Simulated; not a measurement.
# InAg (Pm-3m): convergence test of the k-point mesh

How fine a k-point mesh does InAg (Pm-3m) need? A script is to give a convergence test of the k-point mesh; the system is InAg (Pm-3m).

Computed with an electronic-structure code, driven from Python. Level of theory: DFT r2SCAN, plane waves, PAW.

## Step 1: The structure

It takes space group Pm-3m (No. 221, cubic). Conventional cell: a = 3.465 Å, b = 3.465 Å, c = 3.465 Å, α = 90.00°, β = 90.00°, γ = 90.00°. In (site symmetry m-3m) is surrounded by 8 Ag at 3.00 Å. Ag (site symmetry m-3m) has 8 In at 3.00 Å as nearest neighbours.

The script reads POSCAR_inag:

```text
InAg
1.0
   3.46478866    0.00000000    0.00000000
   0.00000000    3.46478866    0.00000000
   0.00000000    0.00000000    3.46478866
In Ag
1 1
Direct
   0.50000000    0.50000000    0.50000000
   0.00000000    0.00000000    0.00000000
```

## Step 2: The script

inag.py reads:

```python
# -*- coding: utf-8 -*-
"""k-point test for InAg."""

import warnings

import dft as az
from ase.io import read

SCF_TOL = 1e-08
SIGMA = 0.2


def main():
    warnings.simplefilter("ignore", az.DeckWarning)

    atoms = read("POSCAR_inag", format="vasp")
    crystal = az.Crystal.from_ase(atoms)

    model = (
        crystal.calculation()
        .initial_density(normalization="atom")
        .basis(28 * az.Ha)
        .functional(az.Functional.R2SCAN)
        .scf(tolerance=SCF_TOL, algorithm="density_mixing", self_checks="low")
        .occupations(az.OccupationsMethod.METHFESSEL_PAXTON, width=SIGMA)
        .forces()
        .stress()
    )

    rows = []
    for value in [0.9, 0.7, 0.55, 0.45, 0.35]:
        summary = model.kpoints(spacing=value).run(threads=1, backend="cpu").report
        rows.append((value, summary["free_energy_ev"] / len(summary["lattice"]["sites"]), summary["n_iterations"], sum(summary["stress_gpa"][i][i] for i in range(3)) / 3, max(abs(f) for row in summary["forces_ev_ang"] for f in row), summary["n_kpoints"]))

    print("spacing (1/A)   F/atom (eV)    iterations       P (GPa)  max component (eV/A)      k-points")
    for row in rows:
        print(f"{str(row[0]):>12s}  {row[1]:12.5f}  {row[2]:12d}  {row[3]:12.3f}  {row[4]:20.4f}  {row[5]:12d}")

    # differences from the last row
    for row in rows[:-1]:
        shift = 1000 * (row[1] - rows[-1][1])
        print(f"{row[0]}: {shift:+.2f} meV/atom" + ("  (within 5 meV)" if abs(shift) < 5 else ""))


if __name__ == "__main__":
    main()
```

## Step 3: The input behind the calls

The package turns the script's settings into the engine's input (first run):

```yaml
crystal:
  lattice:
    - [3.46478866, 0.0, 0.0]
    - [0.0, 3.46478866, 0.0]
    - [0.0, 0.0, 3.46478866]
  atoms:
    - { symbol: In, position: [0.5, 0.5, 0.5] }
    - { symbol: Ag, position: [0.0, 0.0, 0.0] }
basis:
  ecutwfc: 761.918814887664
kpoints:
  mp_grid:
    kspacing: 0.9
hamiltonian:
  xc: r2scan
scf:
  algorithm: density_mixing
  self_checks: low
  convergence:
    dr2_threshold: 1.0e-08
  occupations:
    method: methfessel_paxton
    width: 0.2
  initial_density:
    normalization: atom
output:
  forces: true
  stress: true
```

## Step 4: Running it

The run is started by

```sh
> python inag.py
```

Output:

```text
spacing (1/A)   F/atom (eV)    iterations       P (GPa)  max component (eV/A)      k-points
         0.9   -6607.58277             8         0.392                0.0000             4
         0.7   -6607.58277             8         0.392                0.0000             4
        0.55   -6607.76523             8        -1.781                0.0000            10
        0.45   -6607.84883             8         0.979                0.0000            10
        0.35   -6607.84515             8        -0.153                0.0000            20
0.9: +262.39 meV/atom
0.7: +262.39 meV/atom
0.55: +79.93 meV/atom
0.45: -3.67 meV/atom  (within 5 meV)
```

It took 19 s on 1 thread of Arm Neoverse V1, shared host; peak memory 0.59 GiB.

## Step 5: Inputs of later runs

The engine's inputs for some of the other runs:

Run 3, against run 1:

```diff
@@ -13 +13 @@
-    kspacing: 0.9
+    kspacing: 0.55
```

Run 4, against run 1:

```diff
@@ -13 +13 @@
-    kspacing: 0.9
+    kspacing: 0.45
```

Run 5, against run 1:

```diff
@@ -13 +13 @@
-    kspacing: 0.9
+    kspacing: 0.35
```

## Step 6: The engine's runs

The 5 runs, in the order started:

```
run  k spacing  energy from run 5 (meV/atom)  pressure (GPa)  SCF cycles  CPU time (s)
  1        0.9                        262.39            0.39           8           2.5
  2        0.7                        262.39            0.39           8           2.1
  3       0.55                         79.93           -1.78           8           3.4
  4       0.45                         -3.67            0.98           8           3.4
  5       0.35                          0.00           -0.15           8           5.5
```

Energies are free energies F = E - TS of the smeared occupations. 

## Step 7: What came out

| quantity | value |
| --- | --- |
| runs compared | 5 |
| last run but one, from the last | -3.67 meV/atom |
| within 5 meV/atom of the last run from | 0.45 |

From k spacing 0.45 on it stays within 5 meV/atom of the last run, but not within 1. The error takes both signs: k-point sampling isn't variational, and a metal's Fermi surface makes it slow. Notes:
- The free energy holds a sizeable smearing term, which stands for no physical temperature.
- The program warned that this SCF threshold is loose for forces or stresses.
- The structure comes from a database of computed cells and needn't be a stable or known phase.
- Shifts are counted from the finest mesh, which is itself no proven limit.
